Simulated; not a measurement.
A first try at relaxations under a series of pressures of LuBi3, space group Pm-3m, using the program, Python API.

The cells in order, each with its output:

**Cell 1**
```python
import dft as az
from ase import Atoms
import numpy as np
import pandas as pd
```

**Cell 2**
```python
def edges_and_angles(cell):
    cell = np.asarray(cell)
    a, b, c = np.linalg.norm(cell, axis=1)
    cosines = cell[1] @ cell[2] / (b * c), cell[0] @ cell[2] / (a * c), cell[0] @ cell[1] / (a * b)
    return (a, b, c, *np.degrees(np.arccos(cosines)))
```

**Cell 3**
```python
atoms = Atoms(
    ['Lu', 'Bi', 'Bi', 'Bi'],
    scaled_positions=[
        (0.0, 0.0, 0.0),
        (0.0, 0.5, 0.5),
        (0.5, 0.5, 0.0),
        (0.5, 0.0, 0.5),
    ],
    cell=[
        (4.940447, 0.0, 0.0),
        (0.0, 4.940447, 0.0),
        (0.0, 0.0, 4.940447),
    ],
    pbc=True,
)
cell = az.Crystal.from_ase(atoms)
```

**Cell 4**
```python
len(cell.resolved().sites)
```
Output:
```text
4
```

**Cell 5**
```python
base = (
    cell.calculation()
    .occupations('methfessel_paxton', width=0.15)
    .functional('r2scan')
    .kpoints(5)
    .basis(-650)
)
```

**Cell 6**
```python
# H = F + PV, with 1 GPa A^3 = 1/160.21766 eV
rows = []
for pressure in [0, 5, 10, 20]:
    result = base.relax(cell=True, pressure=pressure, force_tolerance=0.03, max_steps=30).run()
    cell = result.lattice.cell_ang
    n_atoms = len(result.lattice.sites)
    volume = abs(np.linalg.det(cell)) / n_atoms
    enthalpy = result.report['free_energy_ev'] / n_atoms + pressure * volume / 160.21766
    rows.append((pressure, volume, enthalpy, *edges_and_angles(cell)))
    print(f'{pressure} GPa done: {volume:.4f} A^3/atom')
```
Output:
```text
Traceback (most recent call last):
  File "<cell 6>", line 4, in <module>
    result = base.relax(cell=True, pressure=pressure, force_tolerance=0.03, max_steps=30).run()
  ...
dft.RefusalError: invalid value for `basis.ecutwfc`: must be finite and > 0; got -650 eV
```

Find the fault and give the corrected session.

The fault: the cutoff is negative. The change:

```diff
--- before
+++ after
@@
     .kpoints(5)
-    .basis(-650)
+    .basis(650)
 )
```

Run as a notebook:

(earlier cells as before)

**Cell 5**
```python
base = (
    cell.calculation()
    .occupations('methfessel_paxton', width=0.15)
    .functional('r2scan')
    .kpoints(5)
    .basis(650)
)
```

**Cell 6**
```python
# H = F + PV, with 1 GPa A^3 = 1/160.21766 eV
rows = []
for pressure in [0, 5, 10, 20]:
    result = base.relax(cell=True, pressure=pressure, force_tolerance=0.03, max_steps=30).run()
    cell = result.lattice.cell_ang
    n_atoms = len(result.lattice.sites)
    volume = abs(np.linalg.det(cell)) / n_atoms
    enthalpy = result.report['free_energy_ev'] / n_atoms + pressure * volume / 160.21766
    rows.append((pressure, volume, enthalpy, *edges_and_angles(cell)))
    print(f'{pressure} GPa done: {volume:.4f} A^3/atom')
```
Output:
```text
0 GPa done: 29.4542 A^3/atom
5 GPa done: 27.3794 A^3/atom
10 GPa done: 25.9011 A^3/atom
20 GPa done: 23.8066 A^3/atom
```

**Cell 7**
```python
table = pd.DataFrame(rows, columns=['P_GPa', 'V_A3_atom', 'H_eV_atom', 'a', 'b', 'c', 'alpha', 'beta', 'gamma'])
print(table.round(4).to_string(index=False))
p, v = np.array([row[0] for row in rows], float), np.array([row[1] for row in rows])
print('mean bulk modulus between rows (GPa):', np.round(-np.diff(p) / np.diff(np.log(v)), 1))
```
Output:
```text
 P_GPa  V_A3_atom   H_eV_atom      a      b      c  alpha  beta  gamma
     0    29.4542 -12994.3984 4.9023 4.9023 4.9023   90.0  90.0   90.0
     5    27.3794 -12993.5142 4.7844 4.7844 4.7844   90.0  90.0   90.0
    10    25.9011 -12992.6842 4.6967 4.6967 4.6967   90.0  90.0   90.0
    20    23.8066 -12991.1373 4.5665 4.5665 4.5665   90.0  90.0   90.0
mean bulk modulus between rows (GPa): [ 68.4  90.1 118.6]
```

Absolute energies stand on the zero of these potentials, so only differences at equal settings mean something. At a fixed pressure a relaxation lowers the enthalpy F + PV, while F alone can rise. The mesh is modest for a metal, so energies can be off by several to tens of meV an atom and pressures by half a GPa or more; differences at equal mesh fare better. Spin-orbit coupling, which matters for elements this heavy, is left out. This cell is a computed structure, which may not be the phase found in nature. Symmetry holds the cell in this phase, whether or not it is the stable one at each pressure. Hardware and time: 7.5 min on 1 thread of Arm Neoverse N1, with other jobs on the host, peak memory 0.98 GiB.
